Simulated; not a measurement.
# K2Cl: one candidate of a structure search, part 3 of 3

Where does this trial cell of K2Cl go when cell and atoms are let free?

DFT PBE, scalar-relativistic, plane waves, PAW.

### 4 Relaxation on the finer mesh

The end of the coarse run is made exact in the group found at a tolerance of 0.06 Å and reduced to its primitive cell.

input.yaml reads:

```yaml
crystal:
  lattice:
    - [4.5202525077, 0.0, 0.0]
    - [0.0, 4.5202525077, 0.0]
    - [0.0, 0.0, 16.679744273]
  atoms:
    - { symbol: K, position: [0.0, 0.5, 0.8713011962] }
    - { symbol: K, position: [0.5, 0.0, 0.3713011962] }
    - { symbol: K, position: [0.5, 0.0, 0.6286988038] }
    - { symbol: K, position: [0.0, 0.5, 0.1286988038] }
    - { symbol: Cl, position: [0.0, 0.0, 0.75] }
    - { symbol: Cl, position: [0.0, 0.0, 0.25] }
basis:
  ecutwfc: 420
kpoints:
  mp_grid: { grid: [8, 8, 4] }
hamiltonian:
  xc: pbe
scf:
  occupations: { method: gaussian, width: 0.1 }
output:
  forces: true
  stress: true
  eigenvalues: true
  write_density: true
  write_potential: true
  elf: true
  volumetric_format: npy
relax:
  adjacent_minimum: "off"
  f_tol: 0.01
  max_steps: 80
  cell: { stress_tol: 0.05 }
```

Started as:

```bash
dft run input.yaml --threads 1 --pin off --max-ram 2048MiB --backend cpu --events-out ev --progress --plain --runs-dir out
```

Output:

```text
Warning: RAYON_NUM_THREADS=1 ignored (pool sized by the plan → 1); use --threads N
Engine: dft, x86_64-unknown-linux-gnu
Pseudopotentials: kind: paw
Pseudopotential: K, paw, valence charge 9, recommended cutoff 420 eV (normal), K.paw
Pseudopotential: Cl, paw, valence charge 7, recommended cutoff 420 eV (normal), Cl.paw
Functional definition: PBE
  parameter kappa = 0.804
  parameter beta = 0.06672455060314922
  exchange = pbe_x(kappa = kappa, mu = beta*pi^2/3)
  correlation = pbe_c(beta = beta)
Crystal: 6 atoms, lattice volume = 340.812 Å³
Basis set: ecut = 420 eV, 6655 PW (Γ), exchange–correlation on 64×64×240 points (8 copies of the dense FFT grid, shifted against one another)
Bands: 31, of which v1, the nominal top of the filled ones, is band 25 counted from 1 (24 counted from 0)
Symmetry: 16 space group operations
Space group: P42/mmc (ITA 131), of the structure as read, at distance tolerance 7.0e-5 Å
k-points: 45 of 256
Non-local potential: K, projectors of the file, l = 0: 3, l = 1: 2, l = 2: 2
Non-local potential: Cl, projectors of the file, l = 0: 2, l = 1: 2, l = 2: 2
PAW form: soft (Blöchl's): semilocal exchange-correlation on the pseudo side does not see the compensation charge
PAW one-centre angular grid: K, 110 points (default); XC on 64 Gauss nodes
PAW one-centre angular grid: Cl, 110 points (default); XC on 64 Gauss nodes
Initial density: superposition of atomic densities (neutral atoms: chi_scale 0, normalization atom), corrected by the library's trained network
Initial wavefunctions: pseudopotential atomic-orbital guess
Functional: x = pbe(κ = 0.804, μ = 0.2195149727645171), c = pbe(β = 0.06672455060314922)
SCF iter   1: F=—  HF=-8317.037584 eV  |F-HF|=—  |Δ(HF+E_count)|=         —  Δρ=1.07e-3  dr2=6.40e-3  ethr=1.77e-3  ⟨swp⟩=7.5  Hψ=7013  notcnv=0
preconditioner: auto → LDOS  [metal: Δε(μ)=0.054 eV  Ē_g=5.743 eV  σ=0.100 eV  W_gap=0.30  n_scr=42 (ndim 8)  ℏωp=7.5 eV  f_vac=0.088  D(μ)=2.99/eV (n_scr^D=6)  β→1.0]
SCF iter   2: F=—  HF=-8317.041107 eV  |F-HF|=—  |Δ(HF+E_count)|=   3.52e-3  Δρ=5.83e-4  dr2=1.20e-3  ethr=1.28e-5  ⟨swp⟩=2.0  Hψ=2841  notcnv=0  defer=32
SCF iter   3: F=—  HF=-8317.041263 eV  |F-HF|=—  |Δ(HF+E_count)|=   1.56e-4  Δρ=3.42e-4  dr2=5.66e-4  ethr=2.40e-6  ⟨swp⟩=2.0  Hψ=2276  notcnv=0  defer=32
SCF iter   4: F=—  HF=-8317.041171 eV  |F-HF|=—  |Δ(HF+E_count)|=   9.28e-5  Δρ=1.10e-4  dr2=7.98e-5  ethr=1.13e-6  ⟨swp⟩=2.3  Hψ=2270  notcnv=0  defer=32
SCF iter   5: F=—  HF=-8317.041304 eV  |F-HF|=—  |Δ(HF+E_count)|=   1.34e-4  Δρ=4.27e-5  dr2=1.17e-5  ethr=1.60e-7  ⟨swp⟩=2.5  Hψ=2136  notcnv=0  defer=32
SCF iter   6: F=—  HF=-8317.041305 eV  |F-HF|=—  |Δ(HF+E_count)|=   6.05e-7  Δρ=9.62e-6  dr2=4.94e-7  ethr=2.35e-8  ⟨swp⟩=2.0  Hψ=2065  notcnv=0  defer=32
SCF iter   7: F=-8317.041305 eV  HF=-8317.041305 eV  |F-HF|=1.84e-8  |Δ(HF+E_count)|=   2.96e-8  Δρ=2.14e-6  dr2=2.73e-8  ethr=2.00e-10  ⟨swp⟩=14.3  Hψ=10421  notcnv=0
SCF 1 converged in 7 iterations: F = -8317.041305 eV  dr2 = 2.73e-8
relax step   1: F+E_penalty+E_count = -8317.04130480 eV  Δ(F+E_penalty+E_count) = +0.000e0 eV  max|allowed force component| = 3.142e-4 eV/Å  Δτ_max = 0.0000 Å  P = +0.077 GPa  Ω = 340.812 Å³  (7 SCF iters, dr2 threshold 1.00e-7 eV, accepted)
Crystal: 6 atoms, lattice volume = 343.648 Å³
Basis set: ecut = 420 eV, 6687 PW (Γ), exchange–correlation on 64×64×240 points (8 copies of the dense FFT grid, shifted against one another)
Initial density: handed on by an earlier stage of this run
Initial wavefunctions: those handed on with the density
iter 1 solved again at ethr=3.53e-6 eV; its pass at ethr=3.10e-3 eV (dr2=1.77e-3 eV) is discarded
SCF iter   1: F=—  HF=-8317.042754 eV  |F-HF|=—  |Δ(HF+E_count)|=         —  Δρ=5.15e-4  dr2=1.92e-3  ethr=3.53e-6  ⟨swp⟩=2.6  Hψ=6831  notcnv=0
preconditioner: auto → LDOS  [metal: Δε(μ)=0.052 eV  Ē_g=5.757 eV  σ=0.100 eV  W_gap=0.28  n_scr=42 (ndim 8)  ℏωp=7.5 eV  f_vac=0.102  D(μ)=3.01/eV (n_scr^D=6)  β→1.0]
SCF iter   2: F=—  HF=-8317.042473 eV  |F-HF|=—  |Δ(HF+E_count)|=   2.81e-4  Δρ=5.58e-4  dr2=1.07e-3  ethr=3.53e-6  ⟨swp⟩=2.0  Hψ=2346  notcnv=0
SCF iter   3: F=—  HF=-8317.042090 eV  |F-HF|=—  |Δ(HF+E_count)|=   3.83e-4  Δρ=3.88e-5  dr2=2.30e-5  ethr=2.13e-6  ⟨swp⟩=2.4  Hψ=2564  notcnv=0
SCF iter   4: F=—  HF=-8317.042104 eV  |F-HF|=—  |Δ(HF+E_count)|=   1.41e-5  Δρ=1.93e-5  dr2=3.53e-6  ethr=4.61e-8  ⟨swp⟩=2.2  Hψ=2300  notcnv=0
SCF iter   5: F=—  HF=-8317.042212 eV  |F-HF|=—  |Δ(HF+E_count)|=   1.08e-4  Δρ=9.73e-6  dr2=8.07e-7  ethr=7.06e-9  ⟨swp⟩=2.8  Hψ=2353  notcnv=0
SCF iter   6: F=—  HF=-8317.042212 eV  |F-HF|=—  |Δ(HF+E_count)|=   3.30e-8  Δρ=1.84e-6  dr2=1.85e-8  ethr=1.61e-9  ⟨swp⟩=2.0  Hψ=2345  notcnv=0
SCF iter   7: F=-8317.042212 eV  HF=-8317.042212 eV  |F-HF|=1.18e-9  |Δ(HF+E_count)|=   3.11e-8  Δρ=6.41e-7  dr2=1.58e-9  ethr=3.07e-11  ⟨swp⟩=9.5  Hψ=8480  notcnv=0
SCF 2 converged in 7 iterations: F = -8317.042212 eV  dr2 = 1.58e-9
relax step   2: F+E_penalty+E_count = -8317.04221225 eV  Δ(F+E_penalty+E_count) = -9.075e-4 eV  max|allowed force component| = 1.028e-2 eV/Å  Δτ_max = 0.0113 Å  P = +0.054 GPa  Ω = 343.648 Å³  energy of the carried Pulay correction = -1.083e-5 eV  (7 SCF iters, dr2 threshold 1.54e-8 eV, accepted)
Crystal: 6 atoms, lattice volume = 348.416 Å³
Basis set: ecut = 420 eV, 6817 PW (Γ), exchange–correlation on 64×64×240 points (8 copies of the dense FFT grid, shifted against one another)
iter 1 solved again at ethr=2.45e-6 eV; its pass at ethr=3.10e-3 eV (dr2=1.22e-3 eV) is discarded
SCF iter   1: F=—  HF=-8317.042780 eV  |F-HF|=—  |Δ(HF+E_count)|=         —  Δρ=3.00e-4  dr2=1.25e-3  ethr=2.45e-6  ⟨swp⟩=2.1  Hψ=7390  notcnv=0
preconditioner: auto → LDOS  [metal: Δε(μ)=0.051 eV  Ē_g=5.727 eV  σ=0.100 eV  W_gap=0.28  n_scr=42 (ndim 8)  ℏωp=7.4 eV  f_vac=0.107  D(μ)=3.01/eV (n_scr^D=6)  β→1.0]
SCF iter   2: F=—  HF=-8317.042452 eV  |F-HF|=—  |Δ(HF+E_count)|=   3.29e-4  Δρ=3.12e-4  dr2=4.58e-4  ethr=2.45e-6  ⟨swp⟩=2.0  Hψ=2346  notcnv=0
SCF iter   3: F=—  HF=-8317.042319 eV  |F-HF|=—  |Δ(HF+E_count)|=   1.33e-4  Δρ=6.00e-5  dr2=3.47e-5  ethr=9.16e-7  ⟨swp⟩=2.0  Hψ=2339  notcnv=0
SCF iter   4: F=—  HF=-8317.042322 eV  |F-HF|=—  |Δ(HF+E_count)|=   3.02e-6  Δρ=1.68e-5  dr2=4.79e-6  ethr=6.93e-8  ⟨swp⟩=2.0  Hψ=1713  notcnv=0
SCF iter   5: F=—  HF=-8317.042434 eV  |F-HF|=—  |Δ(HF+E_count)|=   1.12e-4  Δρ=1.20e-5  dr2=6.95e-7  ethr=9.58e-9  ⟨swp⟩=2.0  Hψ=2225  notcnv=0
SCF iter   6: F=—  HF=-8317.042434 eV  |F-HF|=—  |Δ(HF+E_count)|=   7.14e-8  Δρ=3.01e-6  dr2=5.21e-8  ethr=1.39e-9  ⟨swp⟩=2.0  Hψ=2344  notcnv=0
SCF iter   7: F=-8317.042434 eV  HF=-8317.042434 eV  |F-HF|=1.37e-9  |Δ(HF+E_count)|=   3.82e-8  Δρ=1.32e-6  dr2=6.80e-9  ethr=2.11e-11  ⟨swp⟩=9.6  Hψ=8664  notcnv=0
SCF 3 converged in 7 iterations: F = -8317.042434 eV  dr2 = 6.80e-9
relax step   3: F+E_penalty+E_count = -8317.04243434 eV  Δ(F+E_penalty+E_count) = -2.221e-4 eV  max|allowed force component| = 1.900e-2 eV/Å  Δτ_max = 0.0022 Å  P = -0.045 GPa  Ω = 348.416 Å³  energy of the carried Pulay correction = -2.875e-5 eV  (7 SCF iters, dr2 threshold 1.05e-8 eV, accepted)
Crystal: 6 atoms, lattice volume = 347.388 Å³
Basis set: ecut = 420 eV, 6767 PW (Γ), exchange–correlation on 64×64×240 points (8 copies of the dense FFT grid, shifted against one another)
iter 1 solved again at ethr=2.92e-7 eV; its pass at ethr=3.10e-3 eV (dr2=1.46e-4 eV) is discarded
SCF iter   1: F=—  HF=-8317.042823 eV  |F-HF|=—  |Δ(HF+E_count)|=         —  Δρ=1.84e-4  dr2=1.49e-4  ethr=2.92e-7  ⟨swp⟩=2.9  Hψ=7154  notcnv=0
preconditioner: auto → LDOS  [metal: Δε(μ)=0.052 eV  Ē_g=5.706 eV  σ=0.100 eV  W_gap=0.28  n_scr=42 (ndim 8)  ℏωp=7.5 eV  f_vac=0.103  D(μ)=3.01/eV (n_scr^D=6)  β→1.0]
SCF iter   2: F=—  HF=-8317.042812 eV  |F-HF|=—  |Δ(HF+E_count)|=   1.13e-5  Δρ=1.84e-4  dr2=1.25e-4  ethr=2.92e-7  ⟨swp⟩=2.0  Hψ=2523  notcnv=0
SCF iter   3: F=—  HF=-8317.042765 eV  |F-HF|=—  |Δ(HF+E_count)|=   4.69e-5  Δρ=1.26e-5  dr2=9.68e-7  ethr=2.50e-7  ⟨swp⟩=2.1  Hψ=2236  notcnv=0
SCF iter   4: F=—  HF=-8317.042885 eV  |F-HF|=—  |Δ(HF+E_count)|=   1.20e-4  Δρ=3.71e-6  dr2=9.75e-8  ethr=1.94e-9  ⟨swp⟩=2.4  Hψ=2282  notcnv=0
SCF iter   5: F=-8317.042885 eV  HF=-8317.042885 eV  |F-HF|=2.62e-9  |Δ(HF+E_count)|=   3.76e-8  Δρ=1.56e-6  dr2=1.78e-8  ethr=4.51e-11  ⟨swp⟩=9.6  Hψ=8768  notcnv=0
SCF 4 converged in 5 iterations: F = -8317.042885 eV  dr2 = 1.78e-8
relax step   4: F+E_penalty+E_count = -8317.04288546 eV  Δ(F+E_penalty+E_count) = -4.511e-4 eV  max|allowed force component| = 1.568e-3 eV/Å  Δτ_max = 0.0054 Å  P = -0.004 GPa  Ω = 347.388 Å³  energy of the carried Pulay correction = -2.487e-5 eV  (5 SCF iters, dr2 threshold 2.26e-8 eV, accepted)
Initial wavefunctions: pseudopotential atomic-orbital guess (no wavefunctions were taken with the density)
iter 1 solved again at ethr=8.91e-9 eV; its pass at ethr=3.10e-3 eV (dr2=4.46e-6 eV) is discarded
SCF iter   1: F=—  HF=-8317.042891 eV  |F-HF|=—  |Δ(HF+E_count)|=         —  Δρ=7.94e-6  dr2=3.04e-8  ethr=8.91e-9  ⟨swp⟩=4.2  Hψ=11408  notcnv=0
preconditioner: auto → LDOS  [metal: Δε(μ)=0.052 eV  Ē_g=5.710 eV  σ=0.100 eV  W_gap=0.28  n_scr=42 (ndim 8)  ℏωp=7.5 eV  f_vac=0.103  D(μ)=3.01/eV (n_scr^D=6)  β→1.0]
SCF iter   2: F=—  HF=-8317.042911 eV  |F-HF|=—  |Δ(HF+E_count)|=   2.02e-5  Δρ=1.10e-6  dr2=5.90e-9  ethr=6.08e-11  ⟨swp⟩=2.0  Hψ=2526  notcnv=0
SCF iter   3: F=—  HF=-8317.042911 eV  |F-HF|=—  |Δ(HF+E_count)|=  4.46e-10  Δρ=5.49e-7  dr2=1.87e-9  ethr=1.18e-11  ⟨swp⟩=2.0  Hψ=2520  notcnv=0
SCF iter   4: F=—  HF=-8317.042911 eV  |F-HF|=—  |Δ(HF+E_count)|=   2.22e-9  Δρ=2.10e-7  dr2=2.46e-10  ethr=3.75e-12  ⟨swp⟩=2.0  Hψ=2343  notcnv=0
SCF iter   5: F=-8317.042911 eV  HF=-8317.042911 eV  |F-HF|=6.18e-11  |Δ(HF+E_count)|=   2.44e-9  Δρ=1.03e-7  dr2=4.12e-11  ethr=1.00e-12  ⟨swp⟩=8.3  Hψ=7152  notcnv=0
SCF 5 converged in 5 iterations: F = -8317.042911 eV  dr2 = 4.12e-11
relax step   5: F+E_penalty+E_count = -8317.04291084 eV  Δ(F+E_penalty+E_count) = -2.539e-5 eV  max|allowed force component| = 1.576e-3 eV/Å  Δτ_max = 0.0000 Å  P = -0.004 GPa  Ω = 347.388 Å³  stress off target by 2.72e-2 GPa  SCF on the basis re-selected at this cell (its energy is not comparable with the rows above)  (5 SCF iters)
basis re-selected at this cell: Δ(F+E_penalty+E_count) = -2.539e-5 eV, ΔP = +0.000 GPa vs the last step (what re-selecting the basis moved, of the pressure what is left beyond the Pulay correction that the steps carried, after the strain that the cell walked since its last selection, with what the two solves' SCF thresholds leave and, on support functions, any second-order correction that the steps lacked; it is no measure of the basis error at this ecutwfc). This SCF's stress stands 2.72e-2 GPa from its target on what of the cell is left free (relax.cell.stress_tol is 5.00e-2 GPa) and its largest allowed force component is 1.58e-3 eV/Å (relax.f_tol is 1.00e-2 eV/Å): within both
SCF converged after 5 iterations
Free energy (F): -8317.042911 eV
Harris-Foulkes:  -8317.042911 eV  (|F-HF|=6.18e-11)
Internal energy: -8317.027886 eV  (E = F + TS)
E sigma→0 (E₀):  -8317.035398 eV
Entropy (-TS):   -0.015025 eV (-2.504 meV/atom)
Fermi energy:    2.207541 eV
--- Per-component energies (eV) ---
  E_band       = -642.438015
  E_kinetic    = 1335.527995
  E_local      = -4053.013946  (includes V_loc(G=0)·N_el)
  E_nonlocal   = 107.759533
  E_hartree    = 1488.674561
  E_xc         = -753.016451
  E_vxc        = -900.972992  (∫ρ·V_xc dr)
  E_paw        = -4445.856861  (= ΣΔE_a)
  E_vpaw       = -109.087792  (= ΣTr[D̂ρ^β])
  E_aug_tail   = 0.000166  (compensation charges beyond the density's cutoff)
  E_ewald      = -1997.102882
  E_smearing   = -0.015025  (= −TS)
  E_closure    = -0.000000  (closes the sum)
  Σ components = -8317.042911   (vs F -8317.042911, Δ=0.00e0)
--- Forces (eV/Å), atoms counted from 1 ---
  atom   1  K      0.00000000     0.00000000    -0.00157614
  atom   2  K      0.00000000     0.00000000    -0.00157614
  atom   3  K      0.00000000     0.00000000     0.00157614
  atom   4  K      0.00000000     0.00000000     0.00157614
  atom   5  Cl     0.00000000     0.00000000     0.00000000
  atom   6  Cl     0.00000000     0.00000000     0.00000000
  max |Σ_I F_I| component: 4.34e-19 eV/Å
--- Stress (GPa, compression-positive) ---
        0.007255       0.000000       0.000000
        0.000000       0.007255       0.000000
        0.000000       0.000000      -0.027201
  P = ⅓ Tr σ = -0.0042 GPa (-0.042 kbar)
--- Band table (eV; the first three rows and the last of 45) ---
  k-point 0: bands = ["-29.9270", "-29.9258", "-29.9251", "-29.9239", "-14.2375", "-14.2301", "-13.4506", "-13.4506", "-13.4470", "-13.4470", "-13.4127", "-13.3744", "-13.3744", "-13.3731", "-13.3708", "-13.3708", "-13.1432", "-13.1104", "-2.6080", "-2.5885", "-2.1641", "-2.1641", "-2.1635", "-2.1635", "0.9248", "1.3100", "2.2766", "3.3864", "3.7565", "4.8414", "4.9268"]
  k-point 1: bands = ["-29.9269", "-29.9262", "-29.9248", "-29.9240", "-14.2364", "-14.2312", "-13.4506", "-13.4506", "-13.4470", "-13.4470", "-13.4074", "-13.3795", "-13.3744", "-13.3744", "-13.3708", "-13.3708", "-13.1378", "-13.1147", "-2.6052", "-2.5914", "-2.1641", "-2.1641", "-2.1636", "-2.1636", "0.9662", "1.2289", "2.4160", "3.1159", "4.0046", "4.6247", "5.1022"]
  k-point 2: bands = ["-29.9266", "-29.9266", "-29.9244", "-29.9244", "-14.2338", "-14.2338", "-13.4506", "-13.4506", "-13.4470", "-13.4470", "-13.3940", "-13.3940", "-13.3744", "-13.3744", "-13.3708", "-13.3708", "-13.1257", "-13.1257", "-2.5983", "-2.5983", "-2.1640", "-2.1640", "-2.1636", "-2.1636", "1.0805", "1.0805", "2.7355", "2.7355", "4.3331", "4.3331", "5.2581"]
  k-point 44: bands = ["-29.9221", "-29.9221", "-29.9203", "-29.9203", "-14.2549", "-14.2549", "-13.4935", "-13.4935", "-13.4866", "-13.4866", "-13.4245", "-13.4245", "-13.4111", "-13.4111", "-13.3736", "-13.3736", "-13.0694", "-13.0694", "-2.4927", "-2.4927", "-2.4890", "-2.4890", "-2.3397", "-2.3397", "4.0461", "4.0461", "4.1494", "4.1494", "4.3606", "4.3606", "4.4390"]
--- Relaxed structure (4 steps of the walk, 4 accepted, 1 SCFs on fresh bases) ---
  F+E_penalty+E_count = -8317.04291084 eV   max|allowed force component| = 1.576e-3 eV/Å   (the final SCF, on the basis selected at the relaxed cell)
  cell:  # Å, volume = 347.3878 Å³
    - [4.5536181388118795, -3.1158145206442915e-35, 0.0]
    - [-3.1158145206442915e-35, 4.5536181388118795, 0.0]
    - [0.0, 0.0, 16.75333667415882]
  atoms:
    - { symbol: K, position: [2.3633398006140656e-35, 0.5, 0.8704286371751649] }
    - { symbol: K, position: [0.5, -3.106737766065439e-36, 0.370428637175165] }
    - { symbol: K, position: [0.5, -3.106737766065439e-36, 0.6295713628248354] }
    - { symbol: K, position: [2.563058657003987e-35, 0.5, 0.12957136282483522] }
    - { symbol: Cl, position: [-4.493674268773224e-36, 1.553368883032719e-36, 0.7500000000000002] }
    - { symbol: Cl, position: [-4.327241888448289e-36, 5.547746010831141e-36, 0.25] }
```

Run time: 69 s. Hardware: 1 thread of Intel Xeon 6975P-C (Granite Rapids), shared host; peak memory 0.79 GiB.

Step by step:

```csv
step,E - E(step 1) (eV/cell),largest force component (eV/Å),pressure (GPa),volume (Å³)
1,0.0000,0.0003,0.08,340.81
2,-0.0009,0.0103,0.05,343.65
3,-0.0011,0.0190,-0.04,348.42
4,-0.0016,0.0016,0.00,347.39
5,-0.0016,0.0016,0.00,347.39
```

Step 1 is the start. Step 5 repeats the geometry before it on a plane-wave basis chosen anew for that cell, so its energy need not be comparable with the rows above.

|  | before | after | change |
| --- | --- | --- | --- |
| a (Å) | 4.520 | 4.554 | +0.7 % |
| b (Å) | 4.520 | 4.554 | +0.7 % |
| c (Å) | 16.680 | 16.753 | +0.4 % |
| volume (Å³/atom) | 56.80 | 57.90 | +1.9 % |
| shortest distance (Å) | 3.033 | 3.042 | +0.3 % |
| space group (0.01 Å) | P4_2/mmc | P4_2/mmc | same |

Forces and stress were held to the start's 16 operations: a distortion of lower symmetry was not tested.

Density in a lattice plane of the grid's cell (edges 4.55 and 16.75 Å, at 0.000 of the third edge), which holds K and Cl.

Ten even steps from ' ' (-0.27 e/Å³) to '@' (3.85 e/Å³):
```
            
            
            
--..      ..
  --      --
--..  ..  ..
    --@@--  
    ::%%::  
            
            
            
    ::%%::  
    --@@--  
--..  ..  ..
  --      --
--..      ..
            
            
            
            
```
Columns run along the first of these edges and rows up along the second, over one cell in 6 and 20 even steps from the bottom left corner. Atoms in the plane (fractional): K at (0.50, 0.37), K at (0.50, 0.63), Cl at (1.00, 0.75), Cl at (1.00, 0.25).

ELF in the same plane.

Ten even steps from ' ' (0.01) to '@' (0.87):
```
==++**##**++
    ..::..  
--::      ::
@@@@--  --@@
..@@++  ++@@
@@%%  ==  %%
--  @@%%@@  
    @@@@@@  
==    ..    
%%##--..--##
==    ..    
    @@@@@@  
--  @@%%@@  
@@%%  ==  %%
..@@++  ++@@
@@@@--  --@@
--::      ::
    ..::..  
==++**##**++
%%%%%%%%%%%%
```
Columns run along the first of these edges and rows up along the second, over one cell in 6 and 20 even steps from the bottom left corner. Atoms in the plane (fractional): K at (0.50, 0.37), K at (0.50, 0.63), Cl at (1.00, 0.75), Cl at (1.00, 0.25).

Both are smooth fields of the valence electrons: close to the nuclei they are not physical.

The highest ELF values outside the cores: 0.88 in the shell around Cl, 0.8 Å from Cl.

### 5 Changed: pseudopotentials.kind paw, pseudopotentials.source jth, ecutwfc left out

Edit input.yaml of step 4 so:

```diff
@@ -12,4 +12,2 @@
     - { symbol: Cl, position: [0.0, 0.0, 0.25] }
-basis:
-  ecutwfc: 420
 kpoints:
@@ -18,2 +16,3 @@
   xc: pbe
+  pseudopotentials: { kind: paw, source: jth }
 scf:
@@ -22,8 +21,4 @@
   forces: true
+  eigenvalues: true
   stress: true
-  eigenvalues: true
-  write_density: true
-  write_potential: true
-  elf: true
-  volumetric_format: npy
 relax:
```

Started as:

```bash
dft run input.yaml --threads 1 --pin off --max-ram 2048MiB --backend cpu --events-out ev --progress --plain --runs-dir out
```

Output, shortened:

```text
Warning: <dir> the checks of this K dataset prove no rule for summing its radial tables, as where they were carried onto another mesh than they were made on, and Gregory's rule is taken, under which a leading mesh point left out moves its sums only by what lay on the interval it spanned. [...]
Warning: <dir> the checks of this Cl dataset prove no rule for summing its radial tables, as where they were carried onto another mesh than they were made on, and Gregory's rule is taken, under which a leading mesh point left out moves its sums only by what lay on the interval it spanned. [...]
Warning: RAYON_NUM_THREADS=1 ignored (pool sized by the plan → 1); use --threads N
[...]
[... 1 set-up line as earlier in the session ...]
[...]
--- Relaxed structure (5 steps of the walk, 4 accepted, 1 SCFs on fresh bases) ---
  F+E_penalty+E_count = -8315.89894999 eV   max|allowed force component| = 6.482e-4 eV/Å   (the final SCF, on the basis selected at the relaxed cell)
  cell:  # Å, volume = 348.8434 Å³
    - [4.564654849875678, -3.7389774247731493e-34, 0.0]
    - [-3.7389774247731493e-34, 4.564654849875678, 0.0]
    - [0.0, 0.0, 16.742278856465852]
  atoms:
    - { symbol: K, position: [1.5672382480598015e-36, 0.5, 0.8704459638259927] }
    - { symbol: K, position: [0.5, 0.0, 0.3704459638259929] }
    - { symbol: K, position: [0.5, 0.0, 0.6295540361740073] }
    - { symbol: K, position: [1.4840220578973308e-36, 0.5, 0.1295540361740072] }
    - { symbol: Cl, position: [-1.5117607879514855e-36, 1.608611746708759e-86, 0.75] }
    - { symbol: Cl, position: [-8.460312666517487e-37, 0.0, 0.25] }
```

It took 5.2 min on 1 thread of Intel Xeon 6975P-C (Granite Rapids), shared host; peak memory 1.6 GiB.

| run | ending | energy change | pressure (GPa) | gap (eV) | force (eV/Å) | cycles | time |
| --- | --- | --- | --- | --- | --- | --- | --- |
| step 4 | converged | - | 0.0 | 0.00 | 0.00 | - | 69 s |
| variant | converged | not comparable | 0.0 | 0.00 | 0.00 | - | 5.2 min |

A change of potentials puts the total energy on another scale; the final volume goes from 347.39 to 348.84 Å³. The cutoff changed too.

### 6 Results

This closing draws on all 3 parts. Changes of volume or cell count from the first structure of part 1.

```
                                                              quantity                                                                       value
                                symmetry at the end (tolerance 0.05 Å)                                              space group P4_2/mmc (No. 131)
                                                     conventional cell  a = 4.554 Å, b = 4.554 Å, c = 16.753 Å, α = 90.00°, β = 90.00°, γ = 90.00°
                                                                volume                                                               57.90 Å³/atom
energy over the elements (uncorrected; H, N, O, F and Cl as molecules)                                                               -1.17 eV/atom
                                                       gap on the mesh                                                                none (metal)
```

In words: The space group P4_2/mmc (No. 131) is kept, and the volume per atom grows by 45.8 % from the first guess. A negative formation energy is needed for stability but isn't enough; other structures and compounds were not set against it here. No finished test with a distortion of lower symmetry is shown, so the end may be a saddle point. Spin polarisation is off in the runs that give these values; a magnetic solution could lie lower.
